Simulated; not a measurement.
Molecular dynamics of ThB4Mo

Input:

```yaml
accuracy: low
crystal:
  lattice:
    - [3.7405, -4.829, 0.0]
    - [3.7405, 4.829, 0.0]
    - [0.0, 0.0, 7.542]
  atoms:
    - { symbol: Th, position: [0.6979, 0.3021, 0.0] }
    - { symbol: Th, position: [0.3021, 0.6979, 0.0] }
    - { symbol: B, position: [0.379, 0.379, 0.25] }
    - { symbol: B, position: [0.621, 0.621, 0.25] }
    - { symbol: B, position: [0.907, 0.093, 0.25] }
    - { symbol: B, position: [0.093, 0.907, 0.25] }
    - { symbol: B, position: [0.079, 0.389, 0.25] }
    - { symbol: B, position: [0.921, 0.611, 0.25] }
    - { symbol: B, position: [0.389, 0.079, 0.25] }
    - { symbol: B, position: [0.611, 0.921, 0.25] }
    - { symbol: Mo, position: [0.1708, 0.1708, 0.0] }
    - { symbol: Mo, position: [0.8292, 0.8292, 0.0] }
    - { symbol: Th, position: [0.6979, 0.3021, 0.5] }
    - { symbol: Th, position: [0.3021, 0.6979, 0.5] }
    - { symbol: B, position: [0.379, 0.379, 0.75] }
    - { symbol: B, position: [0.621, 0.621, 0.75] }
    - { symbol: B, position: [0.907, 0.093, 0.75] }
    - { symbol: B, position: [0.093, 0.907, 0.75] }
    - { symbol: B, position: [0.079, 0.389, 0.75] }
    - { symbol: B, position: [0.921, 0.611, 0.75] }
    - { symbol: B, position: [0.389, 0.079, 0.75] }
    - { symbol: B, position: [0.611, 0.921, 0.75] }
    - { symbol: Mo, position: [0.1708, 0.1708, 0.5] }
    - { symbol: Mo, position: [0.8292, 0.8292, 0.5] }
basis:
  ecutwfc: 420.0
kpoints:
  mp_grid: { grid: [3, 3, 2] }
hamiltonian:
  xc: pbe
scf:
  occupations: { method: fermi_dirac, width: 0.3 }
  lower_state_search: "off"
md:
  timestep: 0.75
  n_steps: 110
  ensemble: nvt_langevin
  temperature: 3500.0
  initial_velocities: maxwell_boltzmann
  seed: 310433
  friction: 0.02
```

Command:

```bash
$ dft run input.yaml --threads 2 --pin off --max-ram 5120MiB --backend cpu --events-out ev --progress --plain --runs-dir out
```

It starts from an unrelaxed structure (largest force component 1.51 eV/Å).

Output, in part (one step line in 2):

```
md step     0: t =     0.00 fs  T =  3354.2 K  F+E_penalty+E_count = -75267.75780423 eV  E_kin = 10.405430 eV  (6 SCF iters)
md step     2: t =     1.50 fs  T =  3292.6 K  F+E_penalty+E_count = -75267.48393311 eV  E_kin = 10.214549 eV  (6 SCF iters)
md step     4: t =     3.00 fs  T =  2961.8 K  F+E_penalty+E_count = -75266.90674260 eV  E_kin = 9.188160 eV  (6 SCF iters)
md step     6: t =     4.50 fs  T =  2618.1 K  F+E_penalty+E_count = -75266.14172609 eV  E_kin = 8.122084 eV  (5 SCF iters)
md step     8: t =     6.00 fs  T =  2514.9 K  F+E_penalty+E_count = -75265.19068655 eV  E_kin = 7.801849 eV  (5 SCF iters)
md step    10: t =     7.50 fs  T =  2054.5 K  F+E_penalty+E_count = -75264.19808270 eV  E_kin = 6.373523 eV  (6 SCF iters)
md step    12: t =     9.00 fs  T =  1871.5 K  F+E_penalty+E_count = -75263.35898262 eV  E_kin = 5.805974 eV  (5 SCF iters)
md step    14: t =    10.50 fs  T =  1701.8 K  F+E_penalty+E_count = -75262.69377258 eV  E_kin = 5.279477 eV  (5 SCF iters)
md step    16: t =    12.00 fs  T =  1598.1 K  F+E_penalty+E_count = -75262.28437373 eV  E_kin = 4.957646 eV  (5 SCF iters)
md step    18: t =    13.50 fs  T =  1756.3 K  F+E_penalty+E_count = -75262.20518692 eV  E_kin = 5.448594 eV  (5 SCF iters)
md step    20: t =    15.00 fs  T =  2088.1 K  F+E_penalty+E_count = -75262.24885218 eV  E_kin = 6.477799 eV  (6 SCF iters)
md step    22: t =    16.50 fs  T =  2167.0 K  F+E_penalty+E_count = -75262.29880038 eV  E_kin = 6.722500 eV  (5 SCF iters)
md step    24: t =    18.00 fs  T =  2461.2 K  F+E_penalty+E_count = -75262.35060589 eV  E_kin = 7.635169 eV  (5 SCF iters)
md step    26: t =    19.50 fs  T =  2480.8 K  F+E_penalty+E_count = -75262.32416818 eV  E_kin = 7.695990 eV  (5 SCF iters)
md step    28: t =    21.00 fs  T =  2451.9 K  F+E_penalty+E_count = -75262.22163079 eV  E_kin = 7.606363 eV  (5 SCF iters)
md step    30: t =    22.50 fs  T =  2195.0 K  F+E_penalty+E_count = -75261.98736557 eV  E_kin = 6.809541 eV  (6 SCF iters)
md step    32: t =    24.00 fs  T =  2247.8 K  F+E_penalty+E_count = -75261.79307464 eV  E_kin = 6.973356 eV  (5 SCF iters)
md step    34: t =    25.50 fs  T =  2114.4 K  F+E_penalty+E_count = -75261.74386552 eV  E_kin = 6.559487 eV  (5 SCF iters)
md step    36: t =    27.00 fs  T =  2121.6 K  F+E_penalty+E_count = -75261.81890496 eV  E_kin = 6.581839 eV  (5 SCF iters)
md step    38: t =    28.50 fs  T =  2266.4 K  F+E_penalty+E_count = -75262.01239873 eV  E_kin = 7.030762 eV  (5 SCF iters)
md step    40: t =    30.00 fs  T =  2110.0 K  F+E_penalty+E_count = -75262.24758982 eV  E_kin = 6.545734 eV  (6 SCF iters)
md step    42: t =    31.50 fs  T =  2630.8 K  F+E_penalty+E_count = -75262.36361051 eV  E_kin = 8.161524 eV  (5 SCF iters)
md step    44: t =    33.00 fs  T =  2836.8 K  F+E_penalty+E_count = -75262.28913972 eV  E_kin = 8.800458 eV  (5 SCF iters)
md step    46: t =    34.50 fs  T =  2987.4 K  F+E_penalty+E_count = -75261.95570571 eV  E_kin = 9.267642 eV  (5 SCF iters)
md step    48: t =    36.00 fs  T =  2651.7 K  F+E_penalty+E_count = -75261.36526663 eV  E_kin = 8.226359 eV  (5 SCF iters)
md step    50: t =    37.50 fs  T =  2479.5 K  F+E_penalty+E_count = -75260.80669758 eV  E_kin = 7.692060 eV  (6 SCF iters)
md step    52: t =    39.00 fs  T =  2307.6 K  F+E_penalty+E_count = -75260.22906685 eV  E_kin = 7.158735 eV  (5 SCF iters)
md step    54: t =    40.50 fs  T =  2517.7 K  F+E_penalty+E_count = -75259.71732789 eV  E_kin = 7.810505 eV  (5 SCF iters)
md step    56: t =    42.00 fs  T =  2079.9 K  F+E_penalty+E_count = -75259.23192913 eV  E_kin = 6.452323 eV  (5 SCF iters)
md step    58: t =    43.50 fs  T =  1842.5 K  F+E_penalty+E_count = -75258.94669264 eV  E_kin = 5.715868 eV  (5 SCF iters)
md step    60: t =    45.00 fs  T =  1900.7 K  F+E_penalty+E_count = -75258.97838044 eV  E_kin = 5.896466 eV  (6 SCF iters)
md step    62: t =    46.50 fs  T =  2021.9 K  F+E_penalty+E_count = -75259.31741232 eV  E_kin = 6.272388 eV  (5 SCF iters)
md step    64: t =    48.00 fs  T =  2559.1 K  F+E_penalty+E_count = -75259.77144881 eV  E_kin = 7.938932 eV  (5 SCF iters)
md step    66: t =    49.50 fs  T =  2700.8 K  F+E_penalty+E_count = -75260.31295757 eV  E_kin = 8.378677 eV  (5 SCF iters)
md step    68: t =    51.00 fs  T =  2821.6 K  F+E_penalty+E_count = -75260.72713244 eV  E_kin = 8.753377 eV  (5 SCF iters)
md step    70: t =    52.50 fs  T =  2988.9 K  F+E_penalty+E_count = -75261.03768989 eV  E_kin = 9.272191 eV  (6 SCF iters)
md step    72: t =    54.00 fs  T =  3295.8 K  F+E_penalty+E_count = -75261.28401699 eV  E_kin = 10.224219 eV  (5 SCF iters)
md step    74: t =    55.50 fs  T =  3251.6 K  F+E_penalty+E_count = -75261.29294237 eV  E_kin = 10.087215 eV  (5 SCF iters)
md step    76: t =    57.00 fs  T =  2994.6 K  F+E_penalty+E_count = -75261.08744316 eV  E_kin = 9.290033 eV  (5 SCF iters)
md step    78: t =    58.50 fs  T =  2821.8 K  F+E_penalty+E_count = -75260.77955816 eV  E_kin = 8.753871 eV  (5 SCF iters)
md step    80: t =    60.00 fs  T =  2734.9 K  F+E_penalty+E_count = -75260.58051558 eV  E_kin = 8.484430 eV  (6 SCF iters)
md step    82: t =    61.50 fs  T =  2574.8 K  F+E_penalty+E_count = -75260.52097544 eV  E_kin = 7.987595 eV  (5 SCF iters)
md step    84: t =    63.00 fs  T =  2453.1 K  F+E_penalty+E_count = -75260.45545578 eV  E_kin = 7.609977 eV  (5 SCF iters)
md step    86: t =    64.50 fs  T =  2713.0 K  F+E_penalty+E_count = -75260.40304140 eV  E_kin = 8.416372 eV  (5 SCF iters)
md step    88: t =    66.00 fs  T =  2769.6 K  F+E_penalty+E_count = -75260.36495642 eV  E_kin = 8.591983 eV  (5 SCF iters)
md step    90: t =    67.50 fs  T =  2663.9 K  F+E_penalty+E_count = -75260.40248693 eV  E_kin = 8.263909 eV  (6 SCF iters)
md step    92: t =    69.00 fs  T =  3102.6 K  F+E_penalty+E_count = -75260.59427679 eV  E_kin = 9.624950 eV  (5 SCF iters)
md step    94: t =    70.50 fs  T =  3081.0 K  F+E_penalty+E_count = -75260.83411924 eV  E_kin = 9.558099 eV  (5 SCF iters)
md step    96: t =    72.00 fs  T =  3231.5 K  F+E_penalty+E_count = -75261.07812497 eV  E_kin = 10.024936 eV  (5 SCF iters)
md step    98: t =    73.50 fs  T =  3181.7 K  F+E_penalty+E_count = -75261.22813317 eV  E_kin = 9.870297 eV  (5 SCF iters)
md step   100: t =    75.00 fs  T =  3253.9 K  F+E_penalty+E_count = -75261.20286864 eV  E_kin = 10.094225 eV  (6 SCF iters)
md step   102: t =    76.50 fs  T =  3033.7 K  F+E_penalty+E_count = -75260.99681022 eV  E_kin = 9.411389 eV  (5 SCF iters)
md step   104: t =    78.00 fs  T =  3085.1 K  F+E_penalty+E_count = -75260.74668327 eV  E_kin = 9.570613 eV  (5 SCF iters)
md step   106: t =    79.50 fs  T =  2825.5 K  F+E_penalty+E_count = -75260.48172273 eV  E_kin = 8.765512 eV  (5 SCF iters)
md step   108: t =    81.00 fs  T =  2744.3 K  F+E_penalty+E_count = -75260.32472877 eV  E_kin = 8.513346 eV  (5 SCF iters)
md step   110: t =    82.50 fs  T =  2675.1 K  F+E_penalty+E_count = -75260.48276568 eV  E_kin = 8.298679 eV  (6 SCF iters)
```

All steps were run. The mean temperature of the second half is 21 % below the set value. A run of 0.083 ps of so small a system gives no equilibrium averages. Limits of this set-up: coarse k mesh, low accuracy level.

Mean squared displacements from the first frame to the last, about the centre of mass: Th 0.02 Å², B 0.07 Å², Mo 0.07 Å².

Last frame:

```xyz
24
Lattice="3.7405 -4.8290 0.0000 3.7405 4.8290 0.0000 0.0000 0.0000 7.5420" Properties=species:S:1:pos:R:3
Th 3.741 -1.918 -0.096
Th 3.603 1.933 -0.152
B 3.011 0.016 1.956
B 4.453 -0.141 1.798
B 3.437 -3.748 1.683
B 3.497 4.090 1.964
B 1.654 1.696 1.771
B 5.659 -1.392 1.822
B 1.479 -1.504 1.760
B 5.874 1.857 2.054
Mo 1.224 0.030 0.100
Mo 5.965 0.317 -0.069
Th 3.812 -1.911 3.652
Th 3.493 2.073 3.720
B 2.841 0.142 5.713
B 4.808 -0.086 5.567
B 3.603 -4.071 5.619
B 3.352 3.906 5.940
B 1.472 1.288 5.452
B 5.638 -1.653 5.424
B 1.658 -1.443 5.589
B 5.622 1.544 5.669
Mo 1.373 -0.228 3.617
Mo 6.021 0.172 3.546
```

Time of the run: 20 min on 2 threads of Arm Neoverse V2 (shared host), peak memory 0.93 GiB.
